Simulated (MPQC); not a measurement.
# SnS (SMILES [S][Sn]), step by step

We compute a geometry optimisation (HF/STO-3G), then vibrational wavenumbers (HF/STO-3G) of SnS. 

Program for the calculation: MPQC 2.3.1.

6 further runs of the same task are left out: 1 that didn't finish, 5 set aside as unsound or not needed.

**Measured values to compare with.**

From Huber and Herzberg, Constants of Diatomic Molecules, for the gas: harmonic wavenumber 487.26 cm⁻¹.

The runs below are set against these values where they give the same quantity.

**1. Starting point**

SnS has 2 atoms, charge 0, and is taken as a singlet. As SMILES, `[S][Sn]`. All atoms were displaced at random from a relaxed shape. The run starts from this shape.

Bond lengths: S1–Sn2 2.101 Å.

**2. A geometry optimisation at HF/STO-3G (hessian update BFGS) (run 1)**

File input.in:

```
molecule<Molecule>: (
  symmetry = c1
  unit = angstrom
  { atoms geometry } = {
    S  [ 0.003176       0.042552       0.039340 ]
    Sn [ 0.031978       0.050350       2.140120 ]
  }
)
basis<GaussianBasisSet>: (
  name = "STO-3G"
  molecule = $:molecule
  basisdir = "."
  puream = yes
)
mpqc: (
  checkpoint = no
  savestate = no
  restart = no
  do_energy = yes
  do_gradient = no
  optimize = yes
  coor<CartMolecularCoor>: (
    molecule = $:molecule
  )
  mole<CLHF>: (
    molecule = $:molecule
    basis = $:basis
    total_charge = 0
    memory = 1000000000
    print_evals = yes
    maxiter = 80
    coor = $..:coor
  )
  opt<QNewtonOpt>: (
    function = $..:mole
    max_iterations = 40
    update<BFGSUpdate>: ()
    convergence<MolEnergyConvergence>: (
      cartesian = yes
      energy = $..:..:mole
    )
  )
)
```

The basis set STO-3G is read from a file made from the Basis Set Exchange's data (not shown).

Started as:

```bash
$ mpqc -o input.out input.in
```

What it wrote:

```text
MPQC: Massively Parallel Quantum Chemistry
[...]
  CLSCF::init: total charge = 0
[...]
  nbasis = 36
[...]
  iter     1 energy = -6355.0157687454 delta = 5.50503e-01
[...]
    symmetry = c1
[...]
  LUMO is    34   A =   0.199536
  total scf energy = -6356.4595499859
[...]
  Total Gradient:
       1   S  -0.0000002046  -0.0000000554  -0.0000149246
       2  Sn   0.0000002046   0.0000000554   0.0000149246
  Max Gradient     :   0.0000149246   0.0001000000  yes
  Max Displacement :   0.0000200223   0.0001000000  yes
  Gradient*Displace:   0.0000000006   0.0001000000  yes
[...]
  Value of the MolecularEnergy: -6356.4595499859
[...]
```

Wall time 2.6 s (1 thread of Intel Xeon Platinum 8488C (Sapphire Rapids), shared host).

The path in brief:

```
step  energy from the first frame kept (eV)  largest force (eV/Å)
   0                                 0.0000                0.8087
   1                                -0.0046                0.5846
   2                                -0.0095                0.0251
   3                                -0.0096                0.0008
```

After the run. Bond lengths: S1–Sn2 2.078 Å.

**3. Vibrational wavenumbers at HF/STO-3G (run 2)**

File job.in:

```
% emacs should use -*- KeyVal -*- mode
molecule<Molecule>: (
    symmetry = c1
    unit = angstrom
    { atoms geometry } = {
        S  [ 0.003336     0.042595     0.050983 ]
        Sn [ 0.031818     0.050307     2.128477 ]
    }
)
basis<GaussianBasisSet>: (
    name = "STO-3G"
    molecule = $:molecule
    basisdir = "."
    puream = yes
)
mpqc: (
    checkpoint = no
    savestate = no
    restart = no
    do_energy = yes
    do_gradient = no
    optimize = no
    mole<CLHF>: (
        molecule = $:molecule
        basis = $:basis
        total_charge = 0
        memory = 1000000000
        print_evals = yes
        maxiter = 80
        hessian<FinDispMolecularHessian>: (
            checkpoint = no
            restart = no
        )
    )
    freq<MolecularFrequencies>: (
        molecule = $:molecule
    )
)
```

The basis set STO-3G is read from a file made from the Basis Set Exchange's data (not shown).

Started as:

```bash
$ mpqc job.in > job.out
```

What it wrote:

```text
MPQC: Massively Parallel Quantum Chemistry
[...]
  CLSCF::init: total charge = 0
[...]
  nbasis = 36
[...]
  iter     1 energy = -6355.0700948914 delta = 5.50394e-01
[...]
Value of the MolecularEnergy: -6356.4595500037
[...]
  LUMO is    34   A =   0.200291
  total scf energy = -6356.4595126855
[...]
  Total Gradient:
       1   S   0.0000728306   0.0000197202   0.0053123077
       2  Sn  -0.0000728306  -0.0000197202  -0.0053123077
  The external rank is 5
  Frequencies (cm-1; negative is imaginary):
  A
     1   624.58
  THERMODYNAMIC ANALYSIS:
  Contributions to the nonelectronic enthalpy at 298.15 K:
                     kJ/mol       kcal/mol
    E0vib        =    3.7358       0.8929
    Evib(T)      =    0.3858       0.0922
    Erot(T)      =    2.4790       0.5925
    Etrans(T)    =    3.7185       0.8887
    PV(T)        =    2.4790       0.5925
    Total nonelectronic enthalpy:
    H_nonel(T)   =   12.7980       3.0588
  Contributions to the entropy at 298.15 K and 1.0 atm:
                     J/(mol*K)    cal/(mol*K)
    S_trans(T,P) =  171.2930      40.9400
[...]
      symmetry = c1
[...]
```

Wall time 2.1 s (1 thread of Intel Xeon Platinum 8488C (Sapphire Rapids), shared host).

**4. Summary of results**

```
                                                                   quantity             value
                                  run 1, HF/STO-3G: total energy at the end    -6356.45955 Eh
                                              run 1, HF/STO-3G: HOMO energy          -5.47 eV
                                              run 1, HF/STO-3G: LUMO energy           5.43 eV
                                            run 1, HF/STO-3G: HOMO–LUMO gap          10.90 eV
                                              run 1, HF/STO-3G: bond length           2.078 Å
                                      run 2, HF/STO-3G: harmonic wavenumber          625 cm⁻¹
                                        run 2, HF/STO-3G: zero-point energy        3.7 kJ/mol
run 2, HF/STO-3G: ideal-gas entropy at 298.15 K (symmetry number 1 as used)  57.6 cal/(mol K)
```

**Reading.** The optimisation (run 1, HF/STO-3G) took 3 steps and changed the energy by -0.010 eV. Relativity is left out (run 1, HF/STO-3G) although the molecule holds a heavy atom. The one mode (run 2, HF/STO-3G) is real, so the shape is a minimum at this level. Relativity is left out (run 2, HF/STO-3G) although the molecule holds a heavy atom. At HF/STO-3G: Experiment gives 487 cm⁻¹ for the harmonic wavenumber (Huber and Herzberg, Constants of Diatomic Molecules), so the computed value is 137 cm⁻¹ (28 %) too high.
